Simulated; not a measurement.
# LiPt: stress in a strained cell, part 2 of 2

LiPt is deformed so: zz strain of -2 %. What stress and forces result, by LAPW, PAW and all-electron datasets made for the crystal?

DFT PBEsol; a database cell (COD). «Crystal datasets» are all-electron PAW datasets made for this crystal.

## 5. All-electron PAW on datasets made for the crystal

File input.yaml:

```yaml
crystal:
  lattice:
    - [2.7280011685, 0.0, 0.0]
    - [-1.3640005842, 2.3625183135, 0.0]
    - [0.0, 0.0, 4.14148]
  atoms:
    - { symbol: Li, position: [0.0, 0.0, 0.5] }
    - { symbol: Pt, position: [0.6666666667, 0.3333333333, 0.0] }
kpoints:
  mp_grid: { grid: [17, 17, 10] }
scf:
  occupations: { method: fermi_dirac, width: 0.03 }
hamiltonian:
  xc: pbesol
  pseudopotentials: { kind: all_electron, datasets: crystal }
output:
  forces: true
  stress: true
  eigenvalues: true
  efg: { contact_densities: true }
```

The run is started by

```console
> dft run input.yaml --threads 1 --pin off --max-ram 3072MiB --backend cpu --events-out ev --progress --plain --runs-dir out
```

The program printed:

```text
hamiltonian.pseudopotentials.datasets: crystal makes datasets for this crystal and solves the spheres of its atoms anew in each pass: cutoff 260.0 eV, the density's 1040.0 eV; for an error of 0.50 meV an atom under PBE, 1.0 meV for the cell; an energy difference from a run of another recipe may be off by several times the error for the cell, under r2SCAN by more, where some 0.1 meV an atom stays at smaller errors; Li in spheres of 1.233 Å, 3 of its electrons in bands; Pt in spheres of 1.360 Å, 18 of its electrons in bands
Pt: output.efg is read without spin–orbit coupling, which moves field gradients at and beside such atoms by some per cent and up to a factor of two; PAW files take it under magnetization.noncollinear and magnetization.spin_orbit
Engine: dft
Pseudopotentials: kind: all_electron
Pseudopotential: Li, paw, valence charge 3, recommended cutoff 260 eV (normal), Koelling and Harmon's equation, gaussian nucleus
Pseudopotential: Pt, paw, valence charge 18, recommended cutoff 260 eV (normal), Koelling and Harmon's equation, gaussian nucleus
Functional definition: PBEsol
  exchange = pbesol_x
  correlation = pbesol_c
Crystal: 2 atoms, lattice volume = 26.692 Å³
Basis set: ecut = 260 eV, 263 PW (Γ), exchange–correlation on 30×30×48 points (8 copies of the dense FFT grid, shifted against one another)
Bands: 15, of which v1, the nominal top of the filled ones, is band 11 counted from 1 (10 counted from 0)
Symmetry: 12 space group operations
Space group: P-6m2 (ITA 187), of the structure as read, at distance tolerance 3.0e-5 Å
k-points: 198 of 2890 (time reversal used)
Non-local potential: Li, projectors of the file, l = 0: 3, l = 1: 1
Non-local potential: Pt, projectors of the file, l = 0: 2, l = 1: 2, l = 2: 2
PAW form: soft (Blöchl's): semilocal exchange-correlation on the pseudo side does not see the compensation charge
PAW one-centre angular grid: Li, 110 points (default); XC on its mesh's 2085 points in the sphere
PAW one-centre angular grid: Pt, 590 points (default); XC on its mesh's 1813 points in the sphere
Initial density: superposition of atomic densities (neutral atoms: chi_scale 0, normalization atom)
Initial wavefunctions: pseudopotential atomic-orbital guess
Functional: x = pbesol(κ = 0.804, μ = 0.12345679012345678), c = pbesol(β = 0.046)
iter 1 solved again at ethr=2.73e-2 eV; its pass at ethr=1.00e-1 eV (dr2=5.74e0 eV) is discarded
SCF iter   1: F=—  HF=-501023.252434 eV  |F-HF|=—  |Δ(HF+E_count)|=         —  Δρ=1.32e-1  dr2=5.90e0  ethr=2.73e-2  ⟨swp⟩=2.0  Hψ=15977  notcnv=0
preconditioner: auto → none  [metal: Δε(μ)=0.006 eV  Ē_g=10.377 eV  σ=0.030 eV  W_gap=0.05  n_scr=2 (ndim 8)  ℏωp=23.8 eV  f_vac=0.000  D(μ)=1.76/eV (n_scr^D=22)  sad-step TF]
SCF iter   2: F=—  HF=-501022.456000 eV  |F-HF|=—  |Δ(HF+E_count)|=   7.96e-1  Δρ=5.05e-2  dr2=8.60e-1  ethr=2.73e-2  ⟨swp⟩=2.0  Hψ=5947  notcnv=0
SCF iter   3: F=—  HF=-501022.226343 eV  |F-HF|=—  |Δ(HF+E_count)|=   2.30e-1  Δρ=2.22e-2  dr2=1.39e-1  ethr=4.10e-3  ⟨swp⟩=3.2  Hψ=7335  notcnv=0  defer=1
SCF iter   4: F=—  HF=-501022.293822 eV  |F-HF|=—  |Δ(HF+E_count)|=   6.75e-2  Δρ=1.42e-2  dr2=7.68e-2  ethr=6.63e-4  ⟨swp⟩=2.3  Hψ=7366  notcnv=0  defer=6
iter 5 solved again at ethr=1.45e-5 eV; its pass at ethr=3.66e-4 eV (dr2=3.04e-3 eV) is discarded
SCF iter   5: F=—  HF=-501022.295164 eV  |F-HF|=—  |Δ(HF+E_count)|=   1.34e-3  Δρ=2.36e-3  dr2=3.00e-3  ethr=1.45e-5  ⟨swp⟩=2.1  Hψ=13168  notcnv=0  defer=3
SCF iter   6: F=—  HF=-501022.294644 eV  |F-HF|=—  |Δ(HF+E_count)|=   5.20e-4  Δρ=1.58e-3  dr2=8.78e-4  ethr=1.43e-5  ⟨swp⟩=3.0  Hψ=6430  notcnv=0  defer=1
SCF iter   7: F=—  HF=-501022.294508 eV  |F-HF|=—  |Δ(HF+E_count)|=   1.36e-4  Δρ=2.61e-4  dr2=2.52e-5  ethr=4.18e-6  ⟨swp⟩=2.0  Hψ=5096  notcnv=0  defer=1
SCF iter   8: F=—  HF=-501022.294500 eV  |F-HF|=—  |Δ(HF+E_count)|=   7.84e-6  Δρ=6.92e-5  dr2=1.46e-6  ethr=1.20e-7  ⟨swp⟩=2.7  Hψ=5347  notcnv=0  defer=1
SCF iter   9: F=—  HF=-501022.294501 eV  |F-HF|=—  |Δ(HF+E_count)|=   3.31e-8  Δρ=2.11e-5  dr2=1.53e-7  ethr=6.94e-9  ⟨swp⟩=2.1  Hψ=5101  notcnv=0
SCF iter  10: F=-501022.294501 eV  HF=-501022.294501 eV  |F-HF|=2.15e-9  |Δ(HF+E_count)|=  2.33e-10  Δρ=3.55e-6  dr2=4.45e-9  ethr=7.28e-10  ⟨swp⟩=2.5  Hψ=5245  notcnv=0
SCF 1 converged in 10 iterations: F = -501022.294503 eV  dr2 = 4.45e-9
  Residual-converged pass: ⟨swp⟩=3.3  Hψ=7135  notcnv=0  max |occ|·‖R‖ = 5.3e-6 eV (tolerance 5.3e-6 eV)  dr2=4.50e-9  dr2_onsite=2.86e-9  max |Δocc| = 3.3e-10
SCF converged after 10 iterations
Free energy (F): -501022.294503 eV
Harris-Foulkes:  -501022.294503 eV  (|F-HF|=2.15e-9)
Internal energy: -501022.292413 eV  (E = F + TS)
E sigma→0 (E₀):  -501022.293458 eV
Entropy (-TS):   -0.002090 eV (-1.045 meV/atom)
Past the cutoff: the bands carry plane waves up to 1.75 times it, of which those up to 1.5 times it add -0.000632 eV an atom, each by itself; the spheres take 0.000325 eV an atom off the energy for waves past 1.75 times it
By the cutoff:   a pressure is off by up to 0.009 GPa (1.2 times the spheres' own share and the shells' term, over an atom's volume, and 0.004 GPa: a bound that held against runs at twice the plane waves)
Past the cutoffs: a stress includes -0.0003 GPa for waves and charges beyond them, in addition to the slope of what the spheres take
In the spheres:  the bands' charges fall short by 1.5e-7 e at most (sound up to 1e-3)
Fermi energy:    17.444324 eV
--- Per-component energies (eV) ---
  The terms above E_closure are by the made datasets' own strengths, without shells solved beside the bands.
--- Forces (eV/Å), atoms counted from 1 ---
  atom   1  Li     0.00000000    -0.00000000     0.00000000
  atom   2  Pt     0.00000000    -0.00000000     0.00000000
  max |Σ_I F_I| component: 4.28e-17 eV/Å
--- Stress (GPa, compression-positive) ---
       -1.201581       0.000000       0.000000
        0.000000      -1.201581      -0.000000
        0.000000      -0.000000       2.792922
  P = ⅓ Tr σ = 0.1299 GPa (1.299 kbar)
--- PAW observables at the nuclei: V_zz in 10²¹ V/m², potentials from the cell's mean, atoms counted from 1 ---
  atom   1  Li V_zz =    -0.211770   η = 0.0000   by run symmetry: allowed
            electrostatic potential = -178.320451 V   contact ρ = 93.326994 e/Å³
  atom   2  Pt V_zz =   +22.618485   η = 0.0000   by run symmetry: allowed
            electrostatic potential = -16115.007341 V   contact ρ = 12062319.049777 e/Å³
--- Band table (eV; the first three rows and the last of 198) ---
  k-point 0: bands = ["-81.0182", "-35.0631", "-35.0631", "-35.0523", "-27.5601", "8.9321", "12.5605", "13.9642", "13.9642", "16.3964", "16.3964", "17.7561", "25.0006"]
  k-point 1: bands = ["-81.0182", "-35.0631", "-35.0631", "-35.0526", "-27.5596", "8.9523", "12.6196", "13.9658", "13.9658", "16.3896", "16.3896", "17.4850", "25.3714"]
  k-point 2: bands = ["-81.0182", "-35.0631", "-35.0631", "-35.0535", "-27.5583", "9.0049", "12.8014", "13.9698", "13.9698", "16.3720", "16.3720", "16.8137", "26.3353"]
  k-point 197: bands = ["-80.9865", "-35.3925", "-35.3393", "-34.9899", "-27.5058", "13.1485", "13.2329", "13.7745", "13.9821", "15.4422", "19.9619", "22.5190", "23.4351"]
```

Run time: 18 s. Hardware: 1 thread of Intel Xeon 6975P-C (Granite Rapids), shared host; peak memory 0.82 GiB.

Read from it: pressure 0.13 GPa; no gap; Vzz Li1 -0.21 (η = 0.00), Pt2 22.62 (η = 0.00) (10²¹ V/m²).

## 6. Stress and forces compared

Stress (GPa, compression positive):

| method | xx | yy | zz | yz | xz | xy |
| --- | --- | --- | --- | --- | --- | --- |
| LAPW | -1.20 | -1.20 | 2.79 | 0.00 | 0.00 | 0.00 |
| PAW | -1.16 | -1.16 | 2.80 | 0.00 | 0.00 | 0.00 |
| crystal datasets | -1.20 | -1.20 | 2.79 | 0.00 | 0.00 | 0.00 |

```
          method  pressure (GPa)  Vzz Li1 (10²¹ V/m²)  Vzz Pt2 (10²¹ V/m²)  SCF cycles, all passes
            LAPW            0.13                    –                    –                       7
             PAW            0.16                -0.23                21.96                       6
crystal datasets            0.13                -0.21                22.62                      10
```

## 7. Summary of results

What follows sums up all 2 parts.

```
                                 quantity                                           value
                                 pressure  LAPW 0.13, PAW 0.16, crystal datasets 0.13 GPa
largest shear or deviatoric stress (LAPW)                                        2.67 GPa
```

The largest part of the stress beyond the pressure is 2.67 GPa in size, in the zz component; the atoms are carried along and not relaxed. No run of the undeformed cell stands beside it, so the pressure holds what the given cell had before the change. PAW: stress within 0.05 GPa of LAPW. Crystal datasets: stress within 0.01 GPa of LAPW. Spin-orbit coupling is left out, though the cell holds Pt; in elements this heavy it can shift bands and gaps by tenths of an eV.
